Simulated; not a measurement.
**Ta(110) (Fm-3m bulk, slab 7 Å thick) with one Rh in place of Ta in a 2 × 2 cell: what a tunnelling microscope would see**

Aim: relax Ta(110) (Fm-3m bulk, slab 7 Å thick) with one Rh in place of Ta in a 2 × 2 cell, then simulate its STM images at several biases.

Program: an electronic-structure code. Level of theory: DFT PBE, scalar-relativistic, plane waves, PAW. These are calculated values, not measurements.

## 1. The starting structure

It takes space group Pmm2 (No. 25, orthorhombic). The conventional cell has a = 5.968 Å, b = 8.440 Å, c = 25.460 Å, α = 90.00°, β = 90.00°, γ = 90.00°. Ta (site symmetry 1) is surrounded by 7 Ta at 2.98 Å. Ta (site symmetry mm2) has 11 Ta at 2.98 Å as nearest neighbours. Around Ta (site symmetry 1) lie 12 Ta at 2.98 Å. Ta (site symmetry mm2) has 1 Rh at 2.98 Å and 11 Ta at 2.98 Å as nearest neighbours. Ta (site symmetry mm2) is surrounded by 12 Ta at 2.98 Å. Only part of the 15 independent sites is listed.

Coordinates:

```cif
data_structure
_symmetry_space_group_name_H-M 'Pmm2'
_symmetry_Int_Tables_number 25
_cell_length_a 5.9680
_cell_length_b 8.4400
_cell_length_c 25.4600
_cell_angle_alpha 90.000
_cell_angle_beta 90.000
_cell_angle_gamma 90.000
_cell_volume 1282.41
loop_
_atom_site_label
_atom_site_type_symbol
_atom_site_symmetry_multiplicity
_atom_site_Wyckoff_symbol
_atom_site_fract_x
_atom_site_fract_y
_atom_site_fract_z
_atom_site_occupancy
Ta1 Ta 4 i 0.25000 0.25000 0.35350 1
Ta2 Ta 1 a 0.00000 0.00000 0.41210 1
Ta3 Ta 1 b 0.00000 0.50000 0.41210 1
Ta4 Ta 1 c 0.50000 0.00000 0.41210 1
Ta5 Ta 1 d 0.50000 0.50000 0.41210 1
Ta6 Ta 4 i 0.25000 0.25000 0.47070 1
Ta7 Ta 1 a 0.00000 0.00000 0.52930 1
Ta8 Ta 1 b 0.00000 0.50000 0.52930 1
Ta9 Ta 1 c 0.50000 0.00000 0.52930 1
Ta10 Ta 1 d 0.50000 0.50000 0.52930 1
Ta11 Ta 4 i 0.25000 0.25000 0.58790 1
Rh1 Rh 1 a 0.00000 0.00000 0.64650 1
Ta12 Ta 1 b 0.00000 0.50000 0.64650 1
Ta13 Ta 1 c 0.50000 0.00000 0.64650 1
Ta14 Ta 1 d 0.50000 0.50000 0.64650 1
```

Slab cut from the bulk at the bulk's listed lattice constants, lower half held.

## 2. Relaxing the atoms

input.yaml

```yaml
crystal:
  lattice:
    - [5.96798124, 0.0, 0.0]
    - [0.0, 8.44, 0.0]
    - [0.0, 0.0, 25.4599762968]
  atoms:
    - { symbol: Ta, position: [0.25, 0.25, 0.3534960086] }
    - { symbol: Ta, position: [0.25, 0.75, 0.3534960086] }
    - { symbol: Ta, position: [0.75, 0.25, 0.3534960086] }
    - { symbol: Ta, position: [0.75, 0.75, 0.3534960086] }
    - { symbol: Ta, position: [0.0, 0.0, 0.4120975992] }
    - { symbol: Ta, position: [0.0, 0.5, 0.4120975992] }
    - { symbol: Ta, position: [0.5, 0.0, 0.4120975992] }
    - { symbol: Ta, position: [0.5, 0.5, 0.4120975992] }
    - { symbol: Ta, position: [0.25, 0.25, 0.4706991997] }
    - { symbol: Ta, position: [0.25, 0.75, 0.4706991997] }
    - { symbol: Ta, position: [0.75, 0.25, 0.4706991997] }
    - { symbol: Ta, position: [0.75, 0.75, 0.4706991997] }
    - { symbol: Ta, position: [0.0, 0.0, 0.5293008003] }
    - { symbol: Ta, position: [0.0, 0.5, 0.5293008003] }
    - { symbol: Ta, position: [0.5, 0.0, 0.5293008003] }
    - { symbol: Ta, position: [0.5, 0.5, 0.5293008003] }
    - { symbol: Ta, position: [0.25, 0.25, 0.5879024008] }
    - { symbol: Ta, position: [0.25, 0.75, 0.5879024008] }
    - { symbol: Ta, position: [0.75, 0.25, 0.5879024008] }
    - { symbol: Ta, position: [0.75, 0.75, 0.5879024008] }
    - { symbol: Rh, position: [0.0, 0.0, 0.6465039914] }
    - { symbol: Ta, position: [0.0, 0.5, 0.6465039914] }
    - { symbol: Ta, position: [0.5, 0.0, 0.6465039914] }
    - { symbol: Ta, position: [0.5, 0.5, 0.6465039914] }
basis:
  ecutwfc: 420.0
  fft_grid_basis: typed
kpoints:
  mp_grid: { grid: [5, 3, 1] }
hamiltonian:
  xc: pbe
  pseudopotentials: { kind: paw }
scf:
  occupations: { method: gaussian, width: 0.1 }
output:
  forces: true
  eigenvalues: true
efield:
  axis: 3
  dipole_correction: true
  ramp_width: 0.04
relax:
  adjacent_minimum: "off"
  f_tol: 0.04
  max_steps: 40
  constraints: [{ sites: [0, 1, 2, 3, 4, 5, 6, 7, 8, 9, 10, 11] }]
```

The run is started by

```sh
dft run input.yaml --threads 4 --pin off --max-ram 8847MiB --backend cpu --events-out ev --progress --plain --runs-dir out
```

Standard output:

```text
Warning: RAYON_NUM_THREADS=4 ignored (pool sized by the plan → 4); use --threads N
Engine: dft, x86_64-unknown-linux-gnu
Pseudopotentials: kind: paw
Pseudopotential: Ta, paw, valence charge 13, recommended cutoff 420 eV (normal), Ta.paw
Pseudopotential: Rh, paw, valence charge 17, recommended cutoff 420 eV (normal), Rh.paw
Functional definition: PBE
  parameter kappa = 0.804
  parameter beta = 0.06672455060314922
  exchange = pbe_x(kappa = kappa, mu = beta*pi^2/3)
  correlation = pbe_c(beta = beta)
Crystal: 24 atoms, lattice volume = 1282.413 Å³
Basis set: ecut = 420 eV, 24955 PW (Γ), exchange–correlation on 80×120×360 points (8 copies of the dense FFT grid, shifted against one another)
Bands: 190, of which v1, the nominal top of the filled ones, is band 158 counted from 1 (157 counted from 0)
Symmetry: 4 space group operations
Space group: Pmm2 (ITA 25), of the structure as read, at distance tolerance 1.1e-4 Å
k-points: 6 of 15
Non-local potential: Ta, projectors of the file, l = 0: 3, l = 1: 2, l = 2: 2, l = 3: 1
Non-local potential: Rh, projectors of the file, l = 0: 3, l = 1: 2, l = 2: 2, l = 3: 1
PAW form: soft (Blöchl's): semilocal exchange-correlation on the pseudo side does not see the compensation charge
PAW one-centre angular grid: Ta, 590 points (default); XC on 64 Gauss nodes
PAW one-centre angular grid: Rh, 590 points (default); XC on 64 Gauss nodes
Initial density: superposition of atomic densities (neutral atoms: chi_scale 0, normalization atom), corrected by the library's trained network
Initial wavefunctions: pseudopotential atomic-orbital guess
Functional: x = pbe(κ = 0.804, μ = 0.2195149727645171), c = pbe(β = 0.06672455060314922)
SCF iter   1: F=—  HF=-234823.357538 eV  |F-HF|=—  |Δ(HF+E_count)|=         —  Δρ=5.13e-3  dr2=3.55e0  ethr=1.77e-3  p=-0.022 e·Å  D=-3.16e-3 V/Å  ΔV_dip=0.08 eV  dr2_dipole=1.45e0  V_vac-E_F(+/−)=4.13/4.05 eV  ⟨swp⟩=10.7  Hψ=5703  notcnv=0
efield: sawtooth ramp at fractional position 0.9800 (placed from the atoms, in the widest stretch of the axis that holds none; the zero of the levels goes with the place), width 0.0400; the density the first Hamiltonian is built on has a dipole p = -0.022 e·Å; the dipole correction subtracts the counter field D = -3.16e-3 V/Å, which shifts the + side's vacuum level by +0.08 eV against the − side's; the planar-averaged density in the ramp window peaks in size at 2.0e-5 e/Å³
preconditioner: auto → LDOS  [metal: Δε(μ)=0.017 eV  Ē_g=3.173 eV  σ=0.100 eV  W_gap=0.09  n_scr=208 (ndim 8)  ℏωp=11.5 eV  f_vac=0.558  D(μ)=35.92/eV (n_scr^D=248)  β→1.0]
SCF iter   2: F=—  HF=-234823.273074 eV  |F-HF|=—  |Δ(HF+E_count)|=   8.45e-2  Δρ=1.63e-3  dr2=1.20e-1  ethr=1.12e-3  p=-0.054 e·Å  D=-7.55e-3 V/Å  ΔV_dip=0.19 eV  dr2_dipole=5.53e-2  V_vac-E_F(+/−)=4.00/3.81 eV  ⟨swp⟩=1.8  Hψ=1328  notcnv=0  defer=23
SCF iter   3: F=—  HF=-234823.273261 eV  |F-HF|=—  |Δ(HF+E_count)|=   1.87e-4  Δρ=5.69e-4  dr2=1.60e-2  ethr=3.79e-5  p=-0.035 e·Å  D=-4.94e-3 V/Å  ΔV_dip=0.13 eV  dr2_dipole=2.87e-3  V_vac-E_F(+/−)=3.96/3.83 eV  ⟨swp⟩=2.0  Hψ=1440  notcnv=0  defer=32
SCF iter   4: F=—  HF=-234823.272122 eV  |F-HF|=—  |Δ(HF+E_count)|=   1.14e-3  Δρ=2.26e-4  dr2=1.27e-3  ethr=5.06e-6  p=-0.034 e·Å  D=-4.86e-3 V/Å  ΔV_dip=0.12 eV  dr2_dipole=2.00e-6  V_vac-E_F(+/−)=3.92/3.80 eV  ⟨swp⟩=2.0  Hψ=1631  notcnv=0  defer=17
SCF iter   5: F=—  HF=-234823.272355 eV  |F-HF|=—  |Δ(HF+E_count)|=   2.32e-4  Δρ=7.67e-5  dr2=1.98e-4  ethr=4.00e-7  p=-0.033 e·Å  D=-4.64e-3 V/Å  ΔV_dip=0.12 eV  dr2_dipole=2.83e-5  V_vac-E_F(+/−)=3.90/3.79 eV  ⟨swp⟩=2.8  Hψ=1953  notcnv=0  defer=9
SCF iter   6: F=-234823.272407 eV  HF=-234823.272411 eV  |F-HF|=3.99e-6  |Δ(HF+E_count)|=   5.62e-5  Δρ=2.91e-5  dr2=2.68e-5  ethr=1.27e-8  p=-0.032 e·Å  D=-4.52e-3 V/Å  ΔV_dip=0.12 eV  dr2_dipole=5.61e-7  V_vac-E_F(+/−)=3.90/3.78 eV  ⟨swp⟩=15.0  Hψ=6083  notcnv=0
SCF 1 converged in 6 iterations: F = -234823.272407 eV  dr2 = 2.68e-5
relax step   1: F+E_penalty+E_count = -234823.27240693 eV  Δ(F+E_penalty+E_count) = +0.000e0 eV  max|allowed force component| = 1.889e0 eV/Å  Δτ_max = 0.0000 Å  (6 SCF iters, dr2 threshold 4.00e-5 eV, accepted)
[... from here on, the SCF cycles and remarks between the steps are left out ...]
relax step   2: F+E_penalty+E_count = -234824.32568198 eV  Δ(F+E_penalty+E_count) = -1.053e0 eV  max|allowed force component| = 7.746e-1 eV/Å  Δτ_max = 0.1950 Å  (7 SCF iters, dr2 threshold 1.00e-4 eV, accepted)
relax step   3: F+E_penalty+E_count = -234824.48527188 eV  Δ(F+E_penalty+E_count) = -1.596e-1 eV  max|allowed force component| = 2.786e-1 eV/Å  Δτ_max = 0.1928 Å  (7 SCF iters, dr2 threshold 3.75e-5 eV, accepted)
relax step   4: F+E_penalty+E_count = -234824.53403585 eV  Δ(F+E_penalty+E_count) = -4.876e-2 eV  max|allowed force component| = 1.770e-1 eV/Å  Δτ_max = 0.1440 Å  (7 SCF iters, dr2 threshold 1.00e-5 eV, accepted)
relax step   5: F+E_penalty+E_count = -234824.54589329 eV  Δ(F+E_penalty+E_count) = -1.186e-2 eV  max|allowed force component| = 1.285e-1 eV/Å  Δτ_max = 0.0398 Å  (6 SCF iters, dr2 threshold 4.05e-6 eV, accepted)
relax step   6: F+E_penalty+E_count = -234824.54878567 eV  Δ(F+E_penalty+E_count) = -2.892e-3 eV  max|allowed force component| = 5.666e-2 eV/Å  Δτ_max = 0.0258 Å  (6 SCF iters, dr2 threshold 6.67e-6 eV, accepted)
relax step   7: F+E_penalty+E_count = -234824.54911861 eV  Δ(F+E_penalty+E_count) = -3.329e-4 eV  max|allowed force component| = 1.342e-2 eV/Å  Δτ_max = 0.0065 Å  (6 SCF iters, accepted)
SCF converged after 6 iterations
Free energy (F): -234824.549119 eV
Harris-Foulkes:  -234824.549119 eV  (|F-HF|=6.81e-8)
Internal energy: -234824.335354 eV  (E = F + TS)
E sigma→0 (E₀):  -234824.442236 eV
Entropy (-TS):   -0.213765 eV (-8.907 meV/atom)
Fermi energy:    3.970174 eV
Dipole field:    D = -0.002168 V/Å  (p = -0.015362 e·Å, saw-weighted, corrected)
Work function:   Φ+ = 3.8315 eV   Φ− = 3.7763 eV
Levels:          The Fermi level and band energies are counted from a zero that moves with the ramp; work functions are not
--- Per-component energies (eV) ---
  E_band       = -7294.812339
  E_kinetic    = 8930.055045
  E_local      = -343274.781270  (includes V_loc(G=0)·N_el)
  E_nonlocal   = 687.479373
  E_hartree    = 167072.840168
  E_xc         = -5214.242155
  E_vxc        = -4928.123628  (∫ρ·V_xc dr)
  E_paw        = -196699.948636  (= ΣΔE_a)
  E_vpaw       = -2855.098901  (= ΣTr[D̂ρ^β])
  E_aug_tail   = 0.004480  (compensation charges beyond the density's cutoff)
  E_efield     = 0.000017  (sawtooth field / dipole correction)
  E_vefield    = -0.001348  (∫n·V_field dr)
  E_ewald      = 133674.257624
  E_smearing   = -0.213765  (= −TS)
  E_closure    = 0.000000  (closes the sum)
  Σ components = -234824.549119   (vs F -234824.549119, Δ=0.00e0)
--- Forces (eV/Å), atoms counted from 1 ---
  atom   1  Ta    -0.01085904     0.04615088     1.45705586
  atom   2  Ta    -0.01085904    -0.04615088     1.45705586
  atom   3  Ta     0.01085904     0.04615088     1.45705586
  atom   4  Ta     0.01085904    -0.04615088     1.45705586
  atom   5  Ta     0.00000000    -0.00000000    -1.59737182
  atom   6  Ta     0.00000000    -0.00000000    -1.91483517
  atom   7  Ta     0.00000000    -0.00000000    -1.36481806
  atom   8  Ta     0.00000000    -0.00000000    -1.27522371
  atom   9  Ta    -0.10953444    -0.14364606     0.07772673
  atom  10  Ta    -0.10953444     0.14364606     0.07772673
  atom  11  Ta     0.10953444    -0.14364606     0.07772673
  atom  12  Ta     0.10953444     0.14364606     0.07772673
  atom  13  Ta     0.00000000     0.00000000    -0.00288700
  atom  14  Ta    -0.00000000     0.00000000     0.01145592
  atom  15  Ta     0.00000000    -0.00000000    -0.01306026
  atom  16  Ta     0.00000000    -0.00000000    -0.00682916
  atom  17  Ta    -0.00252965     0.01341950     0.00488179
  atom  18  Ta    -0.00252965    -0.01341950     0.00488179
  atom  19  Ta     0.00252965     0.01341950     0.00488179
  atom  20  Ta     0.00252965    -0.01341950     0.00488179
  atom  21  Rh     0.00000000    -0.00000000    -0.00120051
  atom  22  Ta     0.00000000    -0.00000000    -0.00153650
  atom  23  Ta    -0.00000000    -0.00000000     0.00546651
  atom  24  Ta    -0.00000000    -0.00000000     0.00203006
  max |Σ_I F_I| component: 1.52e-4 eV/Å
--- Band table (eV; the first three rows and the last of 6) ---
  k-point 0: bands = ["-74.4060", "-64.0910", "-64.0888", "-64.0605", "-64.0603", "-63.9474", "-63.8390", "-63.7061", "-63.6909", "-63.6810", "-63.6760", "-63.6724", "-63.6498", "-63.6493", "-63.6454", "-63.6450", "-63.6448", "-63.5974", "-63.5857", "-63.5680", "-63.5678", "-63.5012", "-63.4875", "-63.4077", "-42.4003", "-42.3426", "-42.2220", "-30.8245", "-30.8088", "-30.7957", "-30.7645", "-30.7507", "-30.7428", "-30.7280", "-30.7199", "-30.7190", "-30.7135", "-30.6782", "-30.6649", "-30.6603", "-30.6539", "-30.5553", "-30.5449", "-30.5167", "-30.5088", "-30.4941", "-30.4804", "-30.4700", "-30.4424", "-30.4101", "-30.3807", "-30.3615", "-30.3528", "-30.3108", "-30.3024", "-30.2710", "-30.2379", "-30.2257", "-30.2151", "-30.2011", "-30.1992", "-30.1846", "-30.1844", "-30.1680", "-30.1593", "-30.1470", "-30.0899", "-30.0806", "-30.0765", "-30.0611", "-30.0492", "-30.0411", "-30.0232", "-30.0064", "-29.9943", "-29.9752", "-29.9716", "-29.9598", "-29.9382", "-29.9215", "-29.9163", "-29.9054", "-29.8975", "-29.8942", "-29.8845", "-29.8728", "-29.8501", "-29.8333", "-29.8272", "-29.7882", "-29.7878", "-29.7644", "-29.7313", "-29.6839", "-29.6839", "-29.6336", "-3.6778", "-2.2969", "-1.1392", "-1.0879", "-0.8307", "-0.6251", "-0.5212", "-0.4031", "-0.3038", "-0.2303", "-0.2178", "-0.1413", "-0.1075", "0.0570", "0.3981", "0.4120", "0.5076", "0.5109", "0.7021", "0.9098", "0.9414", "1.0228", "1.0835", "1.0889", "1.3335", "1.4189", "1.4945", "1.5320", "1.5551", "1.5581", "1.8740", "2.0271", "2.0356", "2.1562", "2.1770", "2.2414", "2.4345", "2.4855", "2.5124", "2.5774", "2.7584", "2.7937", "2.8067", "2.8106", "2.9404", "3.1359", "3.1430", "3.2288", "3.3624", "3.3811", "3.3987", "3.5801", "3.5954", "3.7728", "3.7976", "3.8287", "3.8889", "3.9265", "3.9423", "4.0335", "4.0336", "4.0404", "4.0786", "4.1485", "4.2179", "4.2558", "4.3213", "4.3437", "4.4388", "4.4600", "4.5834", "4.6043", "4.7262", "4.7430", "4.7495", "4.8238", "5.0579", "5.0829", "5.0940", "5.2356", "5.3590", "5.4047", "5.4908", "5.4995", "5.5770", "5.6444", "5.6693", "5.7443", "5.9969", "6.0293", "6.0696", "6.1607", "6.1656", "6.2032"]
[... 3 lines left out ...]
--- Relaxed structure (7 steps of the walk, 7 accepted, 0 SCFs on fresh bases) ---
  F+E_penalty+E_count = -234824.54911861 eV   max|allowed force component| = 1.342e-2 eV/Å
  atoms:
    - { symbol: Ta, position: [0.25, 0.25000000000000006, 0.3534960086000001] }
    - { symbol: Ta, position: [0.25, 0.7500000000000002, 0.3534960086000001] }
    - { symbol: Ta, position: [0.75, 0.25000000000000006, 0.3534960086000001] }
    - { symbol: Ta, position: [0.75, 0.7500000000000002, 0.3534960086000001] }
    - { symbol: Ta, position: [0.0, 0.0, 0.4120975992000001] }
    - { symbol: Ta, position: [0.0, 0.5000000000000001, 0.4120975992000001] }
    - { symbol: Ta, position: [0.5, 0.0, 0.4120975992000001] }
    - { symbol: Ta, position: [0.5, 0.5000000000000001, 0.4120975992000001] }
    - { symbol: Ta, position: [0.25, 0.25000000000000006, 0.4706991997000001] }
    - { symbol: Ta, position: [0.25, 0.7500000000000002, 0.4706991997000001] }
    - { symbol: Ta, position: [0.75, 0.25000000000000006, 0.4706991997000001] }
    - { symbol: Ta, position: [0.75, 0.7500000000000002, 0.4706991997000001] }
    - { symbol: Ta, position: [7.508083543630299e-19, -9.13103683582691e-34, 0.5261303692213174] }
    - { symbol: Ta, position: [9.892150810979035e-19, 0.5000000000000001, 0.5251236514731531] }
    - { symbol: Ta, position: [0.5, 6.416677514086216e-35, 0.5313703795588481] }
    - { symbol: Ta, position: [0.5, 0.5000000000000001, 0.5306604304986351] }
    - { symbol: Ta, position: [0.2562656796862052, 0.24880304098292758, 0.5902770199595019] }
    - { symbol: Ta, position: [0.2562656796862052, 0.7511969590170727, 0.5902770199595019] }
    - { symbol: Ta, position: [0.7437343203137948, 0.24880304098292758, 0.5902770199595019] }
    - { symbol: Ta, position: [0.7437343203137948, 0.7511969590170727, 0.5902770199595019] }
    - { symbol: Rh, position: [4.949847441176064e-18, -3.707213346371592e-33, 0.6256023191276441] }
    - { symbol: Ta, position: [3.4129923861692804e-18, 0.5000000000000001, 0.6320919819044493] }
    - { symbol: Ta, position: [0.5, -9.940988042456825e-34, 0.6394563330267838] }
    - { symbol: Ta, position: [0.5, 0.5000000000000001, 0.6427132680434215] }
```

Wall time 1.8 min (4 threads of AMD EPYC 9R45 (Zen 5), shared host); peak memory 4.7 GiB.

The steps of the relaxation:

| step | E - E(step 1) (eV/cell) | largest force component (eV/Å) |
| --- | --- | --- |
| 1 | 0.0000 | 1.8887 |
| 2 | -1.0533 | 0.7746 |
| 3 | -1.2129 | 0.2786 |
| 4 | -1.2616 | 0.1770 |
| 5 | -1.2735 | 0.1285 |
| 6 | -1.2764 | 0.0567 |
| 7 | -1.2767 | 0.0134 |

Step 1 is the start.

A dipole layer in the vacuum cancels the field that periodic copies would set up if the slab's two faces differ.

Atoms 1, 2, 3, 4, 5, 6, 7, 8, 9, 10, 11, 12 (counted from 1; the input counts from 0) are held at their places.

This gives work function 3.83 eV (top face), 3.78 eV (bottom face); dipole along +c -0.015 e·Å per cell.

(Continued in part 2 of 2.)
